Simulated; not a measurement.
# BaIrO3: the cost of one run

Computed with an electronic-structure code (DFT PBE, scalar-relativistic, plane waves, PAW, unless a step's input says otherwise).

2 further runs of the same task are left out: 2 set aside as unsound or not needed. Runs told in other sessions of the task aren't counted.

## Step 1: The structure to begin with

It takes space group R3m (No. 160, trigonal). Conventional cell: a = 5.726 Å, b = 5.726 Å, c = 7.069 Å, α = 90.00°, β = 90.00°, γ = 120.00°. Around Ba (site symmetry 3m) lie 12 O at 2.78 to 2.98 Å. Around Ti (site symmetry 3m) lie 6 O at 1.87 to 2.21 Å. 

Structure file:

```
CELL_PARAMETERS angstrom
2.86318 1.65306 2.35629
-2.86318 1.65306 2.35629
0.00000 -3.30612 2.35629
ATOMIC_POSITIONS crystal
Ba 0.00347 0.00347 0.00347
Ti 0.51771 0.51771 0.51771
O 0.48686 0.97621 0.48686
O 0.48686 0.48686 0.97621
O 0.97621 0.48686 0.48686
```

It goes back to an entry of the Materials Project, which need not be the stable form.

It is the result of an earlier relaxation at this level (volume 13.38 Å³/atom; gap on the mesh: 2.63 eV).

## Step 2: Ti → Ir: the starting cell

BaIrO3 starts from the relaxed positions of BaTiO3, with all lengths scaled by 0.978, a guess from tabulated radii. Atoms that may carry a moment start with parallel spins.

## Step 3: A first look at the start (BaIrO3)

input.yaml

```yaml
crystal:
  lattice:
    - [2.8006631462, 1.6169636213, 2.304835395]
    - [-2.8006631462, 1.6169636213, 2.304835395]
    - [0.0, -3.2339272427, 2.3048353949]
  atoms:
    - { symbol: Ba, position: [0.0034746585, 0.0034746585, 0.0034746585] }
    - { symbol: Ir, position: [0.5177065123, 0.5177065123, 0.5177065123], spin: 1.0 }
    - { symbol: O, position: [0.4868572253, 0.9762053787, 0.4868572253] }
    - { symbol: O, position: [0.4868572253, 0.4868572253, 0.9762053787] }
    - { symbol: O, position: [0.9762053787, 0.4868572253, 0.4868572253] }
basis:
  ecutwfc: 420
kpoints:
  mp_grid: { grid: [6, 6, 6] }
hamiltonian:
  xc: pbe
scf:
  occupations: { method: gaussian, width: 0.1 }
  lower_state_search: "off"
output:
  forces: true
  stress: true
  eigenvalues: true
  populations: true
magnetization:
  spin_polarized: true
```

Launch:

```console
$ dft run input.yaml --threads 1 --pin off --max-ram 2560MiB --backend cpu --events-out ev --progress --plain --runs-dir out
```

**Question.** How long does this run take on 1 thread of Arm Neoverse V1, shared host, and how much memory does it need?

About 37 s, with a peak of 0.41 GiB.
